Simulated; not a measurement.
Geometry optimisation, DFT PBE, scalar-relativistic, plane waves, PAW.

Input:

```yaml
crystal:
  lattice:
    - [0.0, 4.144, 4.144]
    - [4.144, 0.0, 4.144]
    - [4.144, 4.144, 0.0]
  atoms:
    - { symbol: Mg, position: [0.0, 0.0, 0.0] }
    - { symbol: O, position: [0.25, 0.25, 0.25] }
    - { symbol: Mg, position: [0.0, 0.0, 0.5] }
    - { symbol: O, position: [0.25, 0.25, 0.75] }
    - { symbol: Mg, position: [0.0, 0.5, 0.0] }
    - { symbol: O, position: [0.25, 0.75, 0.25] }
    - { symbol: Mg, position: [0.0, 0.5, 0.5] }
    - { symbol: O, position: [0.25, 0.75, 0.75] }
    - { symbol: Mg, position: [0.5, 0.0, 0.0] }
    - { symbol: O, position: [0.75, 0.25, 0.25] }
    - { symbol: Mg, position: [0.5, 0.0, 0.5] }
    - { symbol: O, position: [0.75, 0.25, 0.75] }
    - { symbol: Mg, position: [0.5, 0.5, 0.0] }
    - { symbol: O, position: [0.75, 0.75, 0.25] }
    - { symbol: Mg, position: [0.5, 0.5, 0.5] }
    - { symbol: O, position: [0.75, 0.75, 0.75] }
    - { symbol: Na, position: [0.11235, 0.1251102, 0.6342118] }
total_charge: 1
basis:
  ecutwfc: 420.0
kpoints:
  mp_grid: { grid: [2, 2, 2] }
hamiltonian:
  xc: pbe
  pseudopotentials: { kind: paw, paw: { folder: soft_1 } }
scf:
  occupations: { method: fermi_dirac, width: 0.02 }
  lower_state_search: "off"
relax:
  f_tol: 0.08
  max_steps: 25
  adjacent_minimum: "off"
```

Command:

```bash
$ dft run input.yaml --threads 1 --pin off --max-ram 3072MiB --backend cpu --events-out ev --progress --plain --runs-dir out
```

Where does it end, and by what steps?

It converged. Limits of this set-up: coarse k mesh, charged cell in a uniform background, uncorrected. After 4 steps the energy has fallen by 3.383 eV; Mg1 moved furthest, 0.20 Å.

| step | energy less start (eV) | largest force component (eV/Å) | accepted |
| --- | --- | --- | --- |
| 0 | 0.0000 | 4.620 | yes |
| 1 | -2.0318 | 2.772 | yes |
| 2 | -3.3732 | 0.375 | yes |
| 3 | -3.3791 | 0.181 | yes |
| 4 | -3.3833 | 0.003 | yes |

```xyz
17
Lattice="0.0000 4.1440 4.1440 4.1440 0.0000 4.1440 4.1440 4.1440 0.0000" Properties=species:S:1:pos:R:3
Mg 0.117 0.114 -0.118
O 2.019 2.016 2.124
Mg 1.959 1.956 -0.118
O 4.202 4.198 2.124
Mg 2.064 0.009 2.079
O 4.142 2.076 4.145
Mg 4.261 1.956 2.184
O 6.163 4.199 4.086
Mg 0.012 2.061 2.079
O 2.079 4.139 4.145
Mg 1.959 4.258 2.184
O 4.202 6.159 4.085
Mg 2.064 2.061 4.131
O 4.142 4.139 6.209
Mg 4.156 4.153 4.131
O 6.222 6.219 6.209
Na 3.111 3.107 1.032
```

Whether the end is a true minimum wasn't checked by a vibrational analysis.

Run time: 23 s on 1 thread of Arm Neoverse V1, with other jobs on the host, peak memory 0.41 GiB.
